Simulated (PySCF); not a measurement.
# Solver options tried on RbB⁺

Do solver options change the result for RbB⁺, or only the number of cycles?

The runs use PySCF 2.14.0; method and basis as typed in the scripts.

4 further runs of the same task are left out: 1 for a known fault of the program, 3 that didn't finish.

## (1) Starting geometry

RbB⁺: 2 atoms, charge 1, spin multiplicity 2.

Bond lengths: Rb1–B2 2.678 Å.

## (2) The run that the others are compared with

input.py

```python
from pyscf import gto, dft

mol = gto.M(
    atom='Rb 0 0 0; B 0 0 2.678',
    basis='lanl2dz',
    ecp={'Rb': 'lanl2dz'},
    charge=1,
    spin=1,
    verbose=4,
)
mf = dft.UKS(mol, xc='bp86')
mf.kernel()
mf.stability(internal=True, external=True)
mf.dip_moment()
print('orbital energies (hartree):', [e[max(0, n-3):n+3].round(4) for e, n in zip(mf.mo_energy, mol.nelec)])
```

Command:

```bash
$ python input.py
```

The log of this run is left out.

In short: E(SCF) = -48.352269 Eh, 9 cycles, ⟨S²⟩ = 0.751, internal stable; real -> complex stable; UHF/UKS -> GHF/GKS unstable.

The bond length is a typed value, not an optimised one. The dipole of an ion depends on the origin.

## (3) Damping 0.2

Variant 1 changes damping: none → 0.2.

Changes to input.py since step 2:

```diff
@@ -11,2 +11,4 @@
 mf = dft.UKS(mol, xc='bp86')
+mf.damp = 0.2
+mf.diis_start_cycle = 8
 mf.kernel()
```

Command:

```bash
$ python input.py
```

Standard output:

```text
PySCF version 2.14.0

[INPUT] verbose = 4
[INPUT] num. atoms = 2
[INPUT] num. electrons = 13
[INPUT] charge = 1
[INPUT] spin (= nelec alpha-beta = 2S) = 1
[INPUT] symmetry False subgroup None
[INPUT] Mole.unit = angstrom
[INPUT] Symbol           X                Y                Z      unit          X                Y                Z       unit  Magmom
[INPUT]  1 Rb     0.000000000000   0.000000000000   0.000000000000 AA    0.000000000000   0.000000000000   0.000000000000 Bohr   0.0
[INPUT]  2 B      0.000000000000   0.000000000000   2.678000000000 AA    0.000000000000   0.000000000000   5.060686561585 Bohr   0.0

nuclear repulsion = 8.89207411926811
number of shells = 10
number of NR pGTOs = 48
number of NR cGTOs = 21
basis = lanl2dz
ecp = {'Rb': 'lanl2dz'}

******** <class 'pyscf.dft.uks.UKS'> ********
method = UKS
initial guess = minao
damping factor = 0.2
level_shift factor = 0
DIIS = <class 'pyscf.scf.diis.CDIIS'>
diis_start_cycle = 8
diis_space = 8
diis_damp = 0
SCF conv_tol = 1e-09
SCF conv_tol_grad = None
SCF max_cycles = 50
direct_scf = True
direct_scf_tol = 1e-13
number electrons alpha = 7  beta = 6
XC library pyscf.dft.libxc version 7.0.0
    S. Lehtola, C. Steigemann, M. J.T. Oliveira, and M. A.L. Marques.,  SoftwareX 7, 1–5 (2018)
XC functionals = bp86
    A. D. Becke.,  Phys. Rev. A 38, 3098 (1988)
    J. P. Perdew.,  Phys. Rev. B 33, 8822 (1986)
radial grids:
    Treutler-Ahlrichs [JCP 102, 346 (1995); DOI:10.1063/1.469408] (M4) radial grids

becke partition: Becke, JCP 88, 2547 (1988); DOI:10.1063/1.454033
pruning grids: <function nwchem_prune>
grids dens level: 3
symmetrized grids: False
atomic radii adjust function: <function treutler_atomic_radii_adjust>
small_rho_cutoff = 0
Set gradient conv threshold to 3.16228e-05
tot grids = 35960
init E= -48.6089338460817

[... the frontier-level lines of each cycle are left out ...]

cycle= 1 E= -48.3396362314203  delta_E= 0.269  |g|= 0.0882  |ddm|= 1.02
cycle= 2 E= -48.35127659968  delta_E= -0.0116  |g|= 0.0251  |ddm|= 0.284
cycle= 3 E= -48.3520111241634  delta_E= -0.000735  |g|= 0.0111  |ddm|= 0.0834
cycle= 4 E= -48.3521837003788  delta_E= -0.000173  |g|= 0.00643  |ddm|= 0.043
cycle= 5 E= -48.3522397060245  delta_E= -5.6e-05  |g|= 0.00366  |ddm|= 0.0244
cycle= 6 E= -48.3522586234267  delta_E= -1.89e-05  |g|= 0.00215  |ddm|= 0.0143
cycle= 7 E= -48.3522650620286  delta_E= -6.44e-06  |g|= 0.00123  |ddm|= 0.00822
cycle= 8 E= -48.3522655174211  delta_E= -4.55e-07  |g|= 0.0012  |ddm|= 0.00604
cycle= 9 E= -48.3522657724102  delta_E= -2.55e-07  |g|= 0.00116  |ddm|= 0.00576
cycle= 10 E= -48.3522684793966  delta_E= -2.71e-06  |g|= 6.21e-05  |ddm|= 0.00287
cycle= 11 E= -48.3522685173523  delta_E= -3.8e-08  |g|= 1.2e-06  |ddm|= 0.000765
cycle= 12 E= -48.3522685173816  delta_E= -2.94e-11  |g|= 6.26e-07  |ddm|= 2.63e-05
Extra cycle  E= -48.3522685174182  delta_E= -3.66e-11  |g|= 6.14e-07  |ddm|= 3.44e-05
converged SCF energy = -48.3522685174182  <S^2> = 0.75122987  2S+1 = 2.0012295
uhf_internal: lowest eigs of H = [9.59196600e-06 2.41469061e-03 1.67191574e-01]
<class 'pyscf.dft.uks.UKS'> wavefunction is stable in the internal stability analysis
uhf_real2complex: lowest eigs of H = [9.28029943e-16 1.80858561e-02 3.30653030e-02]
<class 'pyscf.dft.uks.UKS'> wavefunction is stable in the real -> complex stability analysis
uhf_external: lowest eigs of H = [-0.06749172 -0.02299871 -0.02254615]
<class 'pyscf.dft.uks.UKS'> wavefunction has an UHF/UKS -> GHF/GKS instability

WARN: System has nonzero charge 1; the dipole moment is origin-dependent.
Location of origin: [0. 0. 0.]

Dipole moment(X, Y, Z, Debye): -0.00000, -0.00000,  0.79144
orbital energies (hartree): [array([-0.7929, -0.5355, -0.3318, -0.3144, -0.313 , -0.1846]), array([-0.7941, -0.7927, -0.4996, -0.2998, -0.297 , -0.2608])]
```

Wall time 3.6 s (1 thread, shared host).

This run: E(SCF) = -48.352269 Eh (no change), 12 cycles, ⟨S²⟩ = 0.751, internal stable; real -> complex stable; UHF/UKS -> GHF/GKS unstable.

The script also starts DIIS later, which adds to the count of cycles.

## (4) Damping 0.95

Variant 2 changes damping: none → 0.95.

Changes to input.py since step 2:

```diff
@@ -11,2 +11,4 @@
 mf = dft.UKS(mol, xc='bp86')
+mf.damp = 0.95
+mf.diis_start_cycle = 8
 mf.kernel()
```

Command:

```bash
$ python input.py
```

Standard output:

```text
[... 23 set-up lines left out, the same as in an earlier log ...]
damping factor = 0.95
[... 27 set-up lines left out, the same as in an earlier log ...]
init E= -48.6089338460817

[... the frontier-level lines of each cycle are left out ...]

cycle= 1 E= -48.3396362314203  delta_E= 0.269  |g|= 0.0882  |ddm|= 1.02
cycle= 2 E= -48.3415913957633  delta_E= -0.00196  |g|= 0.0811  |ddm|= 0.02
cycle= 3 E= -48.34321277626  delta_E= -0.00162  |g|= 0.0747  |ddm|= 0.0182
cycle= 4 E= -48.3445636336152  delta_E= -0.00135  |g|= 0.0688  |ddm|= 0.0166
cycle= 5 E= -48.3456936496104  delta_E= -0.00113  |g|= 0.0635  |ddm|= 0.0152
cycle= 6 E= -48.3466423264155  delta_E= -0.000949  |g|= 0.0587  |ddm|= 0.0139
cycle= 7 E= -48.3474417112342  delta_E= -0.000799  |g|= 0.0544  |ddm|= 0.0127
cycle= 8 E= -48.3513965601218  delta_E= -0.00395  |g|= 0.0236  |ddm|= 0.213
cycle= 9 E= -48.351695423784  delta_E= -0.000299  |g|= 0.0176  |ddm|= 0.102
cycle= 10 E= -48.3522540372054  delta_E= -0.000559  |g|= 0.00253  |ddm|= 0.0467
cycle= 11 E= -48.3522669423332  delta_E= -1.29e-05  |g|= 0.000432  |ddm|= 0.00709
cycle= 12 E= -48.3522680409564  delta_E= -1.1e-06  |g|= 0.000222  |ddm|= 0.00225
cycle= 13 E= -48.3522685137398  delta_E= -4.73e-07  |g|= 2.24e-05  |ddm|= 0.00248
cycle= 14 E= -48.3522685173291  delta_E= -3.59e-09  |g|= 7.51e-07  |ddm|= 0.000233
cycle= 15 E= -48.3522685173652  delta_E= -3.61e-11  |g|= 6.14e-07  |ddm|= 3.36e-05
Extra cycle  E= -48.3522685174018  delta_E= -3.66e-11  |g|= 6.13e-07  |ddm|= 3.44e-05
converged SCF energy = -48.3522685174018  <S^2> = 0.75122987  2S+1 = 2.0012295
uhf_internal: lowest eigs of H = [9.60288023e-06 2.41469015e-03 1.67191573e-01]
<class 'pyscf.dft.uks.UKS'> wavefunction is stable in the internal stability analysis

WARN: QR decomposition removed 1 vectors.

uhf_real2complex: lowest eigs of H = [0.01744311 0.01881298 0.1591197 ]
<class 'pyscf.dft.uks.UKS'> wavefunction is stable in the real -> complex stability analysis
uhf_external: lowest eigs of H = [-0.06749172 -0.02299871 -0.02254615]
<class 'pyscf.dft.uks.UKS'> wavefunction has an UHF/UKS -> GHF/GKS instability

WARN: System has nonzero charge 1; the dipole moment is origin-dependent.
Location of origin: [0. 0. 0.]

Dipole moment(X, Y, Z, Debye):  0.00000, -0.00000,  0.79144
orbital energies (hartree): [array([-0.7929, -0.5355, -0.3318, -0.3144, -0.313 , -0.1846]), array([-0.7941, -0.7927, -0.4996, -0.2998, -0.297 , -0.2608])]
```

Wall time 4 s (1 thread, shared host).

This run: E(SCF) = -48.352269 Eh (no change), 15 cycles, ⟨S²⟩ = 0.751, internal stable; real -> complex stable; UHF/UKS -> GHF/GKS unstable.

The script also starts DIIS later, which adds to the count of cycles.

## (5) All runs together

```tsv
run	E(SCF) (hartree)	from base (eV)	cycles	gap, α spin (eV)	after the SCF
base	-48.352269	0	9	0.47	unstable: UHF/UKS -> GHF/GKS
damping 0.2	-48.352269	0.0000	12	0.47	unstable: UHF/UKS -> GHF/GKS
damping 0.95	-48.352269	0.0000	15	0.47	unstable: UHF/UKS -> GHF/GKS
```

Wall time on 1 thread, shared host, start-up included: base 3.6 s; damping 0.2 3.6 s; damping 0.95 4 s.

Distance from each run's final energy (log10 hartree) by cycle:

```tsv
run	cycle 1	cycle 2	cycle 3	cycle 5	cycle 8	cycle 12
base	-1.9	-2.5	-3.5	-5.7	-10.1	done
damping 0.2	-1.9	-3.0	-3.6	-4.5	-5.5	-10.4
damping 0.95	-1.9	-2.0	-2.0	-2.2	-3.1	-6.3
```

No change of the SCF energy comes from damping 0.2 or damping 0.95. The base needs 9 cycles and the run with damping 0.95 needs 15.
